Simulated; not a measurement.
# CH2BN3: one molecule under many settings

Aim: run CH2BN3 under a spread of inputs, and see what each costs and gives.

Computed with an electronic-structure code, Gaussian basis. Level: the settings change from run to run.

## (1) The molecule

The structure was relaxed beforehand with PBE0-D4 in a triple-zeta def2 set.

SMILES `NB1N=C=N1`, 7 atoms, charge 0, spin multiplicity 1.

Atoms are counted from 1 here; the program's logs count them from 0.

Bond lengths: N1–B2 1.374 Å, N1–H6 1.005 Å, N1–H7 1.005 Å, B2–N3 1.449 Å, B2–N5 1.449 Å, N3–C4 1.388 Å, C4–N5 1.388 Å. Angles: B2–N1–H6 122.6°, B2–N1–H7 122.6°, H6–N1–H7 114.8°, N1–B2–N3 143.8°, N1–B2–N5 143.8°, N3–B2–N5 72.3°, B2–N3–C4 88.5°, N3–C4–N5 76.1°, B2–N5–C4 88.5°.

## (2) RPA/STO-3G

This run has charge +1, multiplicity 2, density fitting with cc-pVTZ-jkfit, finite nuclei, correlated electrons set to outside_noble_gas.

in.yaml

```yaml
crystal:
  periodic: [false, false, false]
  atoms:
    - {symbol: N, position_ang: [-0.727676, 0.975582, -0.050151]}
    - {symbol: B, position_ang: [0.133310, -0.073400, 0.163495]}
    - {symbol: N, position_ang: [0.211492, -1.447559, 0.617081]}
    - {symbol: C, position_ang: [1.006910, -1.728168, -0.484777]}
    - {symbol: N, position_ang: [1.500514, -0.518515, -0.016468]}
    - {symbol: H, position_ang: [-1.700067, 0.936513, 0.198898]}
    - {symbol: H, position_ang: [-0.424482, 1.855556, -0.428078]}
basis:
  gaussian: {orbitals: STO-3G, fitting: {mean_field: cc-pVTZ-jkfit}, nuclear_model: gaussian}
total_charge: 1
magnetization: {spin_polarized: true, initial_magnetization: 1}
hamiltonian: {xc: {name: HSE06}}
correlation: {method: rpa, electrons: outside_noble_gas}
```

On the command line:

```console
$ dft run in.yaml --threads 2 --pin off --events-out ev --progress --plain --max-ram 4352MiB
```

Output:

```text
Functional definition: HSE06
  name "HSE06"
  cite "Heyd, Scuseria & Ernzerhof, J. Chem. Phys. 118, 8207 (2003) doi:10.1063/1.1564060"
  cite "Krukau, Vydrov, Izmaylov & Scuseria, J. Chem. Phys. 125, 224106 (2006) doi:10.1063/1.2404663"
  cite "Heyd & Scuseria, J. Chem. Phys. 120, 7274 (2004) doi:10.1063/1.1668634"
  cite "Ernzerhof & Perdew, J. Chem. Phys. 109, 3313 (1998) doi:10.1063/1.476928"
  cite "Perdew, Burke & Ernzerhof, Phys. Rev. Lett. 77, 3865 (1996) doi:10.1103/PhysRevLett.77.3865"
  parent pbe
  parameter a = 0.25
  parameter omega = 0.11/bohr
  # The whole range is PBE's own exchange, as in plane waves. The composition of these papers is wPBEh.
  exchange = pbe_x - a*pbe_x_sr(omega) + a*exact_x_sr(omega)
  correlation = pbe_c
455 factors; integrals over basis functions are off by at most 7.8e-4 eV
455 factors; integrals over basis functions are off by at most 1.8e-7 eV
mean field evaluation 1: about -6114.2607 eV, gradient 2.2e1 eV
mean field evaluation 2: about -6114.2648 eV, gradient 2.2e1 eV
mean field evaluation 4: about -6116.8941 eV, gradient 8.9e0 eV
mean field evaluation 8: about -6117.5237 eV, gradient 2.2e-1 eV
mean field evaluation 16: about -6117.5245 eV, gradient 1.4e-3 eV
mean field evaluation 32: about -6092.2235 eV, gradient 3.7e1 eV
mean field evaluation 64: about -6117.5225 eV, gradient 1.5e-1 eV
mean field -6117.52446894 eV, -224.8148776264 hartree, gradient 4.4e-6 eV, S^2 0.762732; 4 other end points of the search recorded, 0 dependent functions left out
5 core orbitals not correlated: weight in the atoms' cores, before any rotation towards them, 1.000 or more for the frozen orbitals, at most 0.000 for the correlated occupied ones
reference -6088.95631069 eV, -223.7650171751 hartree; 12, 11 occupied and 10, 11 virtual orbitals, 455 factors
Total energy: -6101.66187676 eV, -224.2319381161 hartree
```

It took 1.9 s on 2 threads of Arm Neoverse V2, shared host.

⟨S²⟩ 0.763.

## (3) HF/6-31++G**

Set apart from the defaults: atoms shaken by 0.03 Å, the search for lower states set to off.

in.yaml

```yaml
crystal:
  periodic: [false, false, false]
  atoms:
    - {symbol: N, position_ang: [-0.723034, 0.982684, -0.020731]}
    - {symbol: B, position_ang: [0.154114, -0.029375, 0.158474]}
    - {symbol: N, position_ang: [0.225584, -1.451549, 0.660079]}
    - {symbol: C, position_ang: [1.029427, -1.722132, -0.473714]}
    - {symbol: N, position_ang: [1.517458, -0.473836, -0.043295]}
    - {symbol: H, position_ang: [-1.704448, 0.947796, 0.260289]}
    - {symbol: H, position_ang: [-0.403781, 1.877544, -0.411050]}
basis:
  gaussian: {orbitals: "6-31++G**"}
hamiltonian: {xc: {name: HF}}
scf: {lower_state_search: off}
output: {forces: true}
```

The command is unchanged.

Output:

```text
Functional definition: HF
  name "HF"
  cite "Fock, Z. Phys. 61, 126 (1930) doi:10.1007/BF01340294"
  parent pbe
  exchange = exact_x
  correlation = 0
these checks for a lower state are left out or cut short: stability, starts, cluster_reference, orbital_swaps, neighbouring_geometries, increment
974 factors; integrals over basis functions are off by at most 1.0e-3 eV
mean field evaluation 1: about -6173.0173 eV, gradient 3.7e1 eV
mean field evaluation 2: about -6173.1079 eV, gradient 3.7e1 eV
mean field evaluation 4: about -6176.2955 eV, gradient 3.8e0 eV
mean field evaluation 8: about -6176.3855 eV, gradient 4.7e-1 eV
mean field evaluation 16: about -6176.3897 eV, gradient 1.5e-6 eV
mean field -6176.38972308 eV, -226.9781358160 hartree, gradient 1.5e-6 eV, S^2 0.000000; 0 other end points of the search recorded, 0 dependent functions left out
the calculation of the forces begins
reference -6176.38972308 eV, -226.9781358160 hartree; 17, 17 occupied and 90, 90 virtual orbitals, 974 factors
Total energy: -6176.38972308 eV, -226.9781358160 hartree
Atom 0 at    -0.723034     0.982684    -0.020731 Å, force    -1.234766     2.267819    -0.465652 eV/Å
Atom 1 at     0.154114    -0.029375     0.158474 Å, force     1.148450    -2.751843     0.976457 eV/Å
Atom 2 at     0.225584    -1.451549     0.660079 Å, force     1.578576     1.843374    -2.527132 eV/Å
Atom 3 at     1.029427    -1.722132    -0.473714 Å, force    -0.425960     1.019367     1.795454 eV/Å
Atom 4 at     1.517458    -0.473836    -0.043295 Å, force    -1.688550    -1.207269     0.001997 eV/Å
Atom 5 at    -1.704448     0.947796     0.260289 Å, force     1.297459     0.065563    -0.353435 eV/Å
Atom 6 at    -0.403781     1.877544    -0.411050 Å, force    -0.675209    -1.237011     0.572310 eV/Å
Dipole moment:    -0.629318     0.832816    -0.056616 e Å
Checks for a lower state left out: stability, starts, cluster_reference, orbital_swaps, neighbouring_geometries, increment
```

Wall time 0.75 s (2 threads of Arm Neoverse V2, shared host).

Largest force 3.504 eV/Å, dipole 5.02 D.

## (4) PBE0/def2-TZVPD

This run has multiplicity 3, D3(BJ) dispersion.

in.yaml

```yaml
crystal:
  periodic: [false, false, false]
  atoms:
    - {symbol: N, position_ang: [-0.727676, 0.975582, -0.050151]}
    - {symbol: B, position_ang: [0.133310, -0.073400, 0.163495]}
    - {symbol: N, position_ang: [0.211492, -1.447559, 0.617081]}
    - {symbol: C, position_ang: [1.006910, -1.728168, -0.484777]}
    - {symbol: N, position_ang: [1.500514, -0.518515, -0.016468]}
    - {symbol: H, position_ang: [-1.700067, 0.936513, 0.198898]}
    - {symbol: H, position_ang: [-0.424482, 1.855556, -0.428078]}
basis:
  gaussian: {orbitals: def2-TZVPD}
magnetization: {spin_polarized: true, initial_magnetization: 2}
hamiltonian: {xc: {name: PBE0}, dispersion: d3bj}
output: {forces: true}
```

Same command.

Output:

```text
Functional definition: PBE0
  name "PBE0"
  cite "Adamo & Barone, J. Chem. Phys. 110, 6158 (1999) doi:10.1063/1.478522"
  cite "Perdew, Burke & Ernzerhof, Phys. Rev. Lett. 77, 3865 (1996) doi:10.1103/PhysRevLett.77.3865"
  parent pbe
  parameter a = 0.25
  parameter kappa = 0.804
  parameter beta = 0.06672455060314922
  exchange = (1 - a)*pbe_x(kappa = kappa, mu = beta*pi^2/3) + a*exact_x
  correlation = pbe_c(beta = beta)
978 factors; their error is unknown
mean field evaluation 1: about -6193.0743 eV, gradient 5.5e1 eV
mean field evaluation 2: about -6155.4553 eV, gradient 1.0e2 eV
mean field evaluation 4: about -6204.4779 eV, gradient 6.7e0 eV
mean field evaluation 8: about -6204.7167 eV, gradient 3.6e-1 eV
mean field evaluation 16: about -6204.7316 eV, gradient 7.6e-3 eV
mean field evaluation 32: about -6204.9761 eV, gradient 2.0e-5 eV
mean field -6204.97607870 eV, -228.0286650084 hartree, gradient 4.3e-6 eV, S^2 2.037357; 2 other end points of the search recorded, 0 dependent functions left out
the calculation of the forces begins
reference -6204.97611489 eV, -228.0286663385 hartree; 18, 16 occupied and 185, 187 virtual orbitals, 978 factors
Total energy: -6205.07763880 eV, -228.0323972732 hartree
Atom 0 at    -0.727676     0.975582    -0.050151 Å, force     0.073628    -0.094429     0.009815 eV/Å
Atom 1 at     0.133310    -0.073400     0.163495 Å, force     0.841280     0.442268     2.373624 eV/Å
Atom 2 at     0.211492    -1.447559     0.617081 Å, force    -6.649810    -3.840390     0.334714 eV/Å
Atom 3 at     1.006910    -1.728168    -0.484777 Å, force     1.490764    -0.491915     2.327207 eV/Å
Atom 4 at     1.500514    -0.518515    -0.016468 Å, force     4.243525     4.008317    -5.012362 eV/Å
Atom 5 at    -1.700067     0.936513     0.198898 Å, force    -0.024522    -0.030039    -0.004643 eV/Å
Atom 6 at    -0.424482     1.855556    -0.428078 Å, force     0.025134     0.006188    -0.028355 eV/Å
Dipole moment:    -0.514558     0.812207     0.144664 e Å
```

Wall time 16 s (2 threads of Arm Neoverse V2, shared host); peak memory 0.66 GiB.

Largest force 7.694 eV/Å, dipole 4.67 D, ⟨S²⟩ 2.037.

## (5) RPBE/pcseg-2

This run has a grid of angular degree 11, D3(BJ) dispersion, the search for lower states set to light.

in.yaml: that of step 4 with these lines changed.

```diff
@@ -11,5 +11,5 @@
 basis:
-  gaussian: {orbitals: def2-TZVPD}
-magnetization: {spin_polarized: true, initial_magnetization: 2}
-hamiltonian: {xc: {name: PBE0}, dispersion: d3bj}
+  gaussian: {orbitals: pcseg-2, final_grid: {core_spheres: 5, valence_spheres: 4, degree: 11}}
+hamiltonian: {xc: {name: RPBE}, dispersion: d3bj}
+scf: {lower_state_search: light}
 output: {forces: true}
```

Launched as before.

Output:

```text
Functional definition: RPBE
  name "RPBE"
  cite "Hammer, Hansen & Nørskov, Phys. Rev. B 59, 7413 (1999) doi:10.1103/PhysRevB.59.7413"
  cite "Perdew, Burke & Ernzerhof, Phys. Rev. Lett. 77, 3865 (1996) doi:10.1103/PhysRevLett.77.3865"
  parameter kappa = 0.804
  parameter beta = 0.06672455060314922
  exchange = rpbe_x(kappa = kappa, mu = beta*pi^2/3)
  correlation = pbe_c(beta = beta)
898 factors; their error is unknown
mean field evaluation 1: about -6204.9455 eV, gradient 7.5e1 eV
mean field evaluation 2: about -6186.8448 eV, gradient 1.1e2 eV
mean field evaluation 4: about -6215.7267 eV, gradient 8.8e0 eV
mean field evaluation 8: about -6215.9219 eV, gradient 1.1e-1 eV
mean field evaluation 16: about -6215.8601 eV, gradient 4.5e-3 eV
mean field -6215.86012393 eV, -228.4286462930 hartree, gradient 7.5e-5 eV, S^2 0.000000; 0 other end points of the search recorded, 0 dependent functions left out
the calculation of the forces begins
reference -6215.86015033 eV, -228.4286472631 hartree; 17, 17 occupied and 161, 161 virtual orbitals, 898 factors
Total energy: -6216.56916423 eV, -228.4547030436 hartree
Atom 0 at    -0.727676     0.975582    -0.050151 Å, force    -0.020441    -0.007493    -0.053449 eV/Å
Atom 1 at     0.133310    -0.073400     0.163495 Å, force    -0.085261     0.209557     0.135436 eV/Å
Atom 2 at     0.211492    -1.447559     0.617081 Å, force    -1.005413    -0.551669     0.904303 eV/Å
Atom 3 at     1.006910    -1.728168    -0.484777 Å, force     0.302087    -0.987959    -0.837672 eV/Å
Atom 4 at     1.500514    -0.518515    -0.016468 Å, force     1.093223     0.957874    -0.127876 eV/Å
Atom 5 at    -1.700067     0.936513     0.198898 Å, force    -0.334895     0.050813     0.084481 eV/Å
Atom 6 at    -0.424482     1.855556    -0.428078 Å, force     0.050700     0.328877    -0.105222 eV/Å
Dipole moment:    -0.573612     0.805192     0.013654 e Å
```

Wall time 1.1 s (2 threads of Arm Neoverse V2, shared host).

Largest force 1.460 eV/Å, dipole 4.75 D.

## (6) wB97/cc-pVDZ

This run has finite nuclei.

in.yaml: that of step 5 with these lines changed.

```diff
@@ -11,5 +11,4 @@
 basis:
-  gaussian: {orbitals: pcseg-2, final_grid: {core_spheres: 5, valence_spheres: 4, degree: 11}}
-hamiltonian: {xc: {name: RPBE}, dispersion: d3bj}
-scf: {lower_state_search: light}
+  gaussian: {orbitals: cc-pVDZ, nuclear_model: gaussian}
+hamiltonian: {xc: {name: wB97}}
 output: {forces: true}
```

Launched as before.

Output:

```text
Functional definition: wB97
  name "wB97"
  cite "Chai & Head-Gordon, J. Chem. Phys. 128, 084106 (2008) doi:10.1063/1.2834918"
  cite "Becke, J. Chem. Phys. 107, 8554 (1997) doi:10.1063/1.475007"
  parameter omega = 0.4/bohr
  parameter cx1 = 1.13116
  parameter cx2 = -2.74915
  parameter cx3 = 12.0900
  parameter cx4 = -5.71642
  parameter css1 = -2.55352
  parameter css2 = 11.8926
  parameter css3 = -26.9452
  parameter css4 = 17.0927
  parameter cos1 = 3.99051
  parameter cos2 = -17.0066
  parameter cos3 = 1.07292
  parameter cos4 = 8.88211
  # The coefficients of nought are those of the uniform gas.
  exchange = spin_sum(e_x_unif_sr(omega)*poly(b97_u_x, 1, cx1, cx2, cx3, cx4)) + exact_x_lr(omega)
  correlation = spin_sum(e_c_pw_same_spin*poly(b97_u_same, 1, css1, css2, css3, css4))
      + integral(e_c_pw_opposite_spin*poly(b97_u_opposite, 1, cos1, cos2, cos3, cos4))
1044 factors; their error is unknown
298 factors; integrals over basis functions are off by at most 1.9e-5 eV
mean field evaluation 1: about -6209.2140 eV, gradient 3.8e1 eV
mean field evaluation 2: about -6210.7720 eV, gradient 2.8e1 eV
mean field evaluation 4: about -6212.2951 eV, gradient 1.1e0 eV
mean field evaluation 8: about -6212.3040 eV, gradient 8.1e-2 eV
mean field evaluation 16: about -6212.2487 eV, gradient 2.2e-4 eV
mean field -6212.24867603 eV, -228.2959280308 hartree, gradient 2.4e-5 eV, S^2 0.000000; 0 other end points of the search recorded, 0 dependent functions left out
the calculation of the forces begins
reference -6212.24866894 eV, -228.2959277701 hartree; 17, 17 occupied and 63, 63 virtual orbitals, 1044 factors
Total energy: -6212.24866894 eV, -228.2959277701 hartree
Atom 0 at    -0.727676     0.975582    -0.050151 Å, force    -0.075670     0.087328    -0.027127 eV/Å
Atom 1 at     0.133310    -0.073400     0.163495 Å, force     0.074435    -0.147527    -0.063187 eV/Å
Atom 2 at     0.211492    -1.447559     0.617081 Å, force     0.253899     0.175484     0.174523 eV/Å
Atom 3 at     1.006910    -1.728168    -0.484777 Å, force     0.013823    -0.285102    -0.394005 eV/Å
Atom 4 at     1.500514    -0.518515    -0.016468 Å, force    -0.080544    -0.068357     0.338014 eV/Å
Atom 5 at    -1.700067     0.936513     0.198898 Å, force    -0.305969    -0.034551     0.090657 eV/Å
Atom 6 at    -0.424482     1.855556    -0.428078 Å, force     0.120026     0.272725    -0.118876 eV/Å
Dipole moment:    -0.589814     0.814280    -0.005986 e Å
```

It took 2.5 s on 2 threads of Arm Neoverse V2, shared host.

Largest force 0.487 eV/Å, dipole 4.83 D.

[end of part 1 of 2]
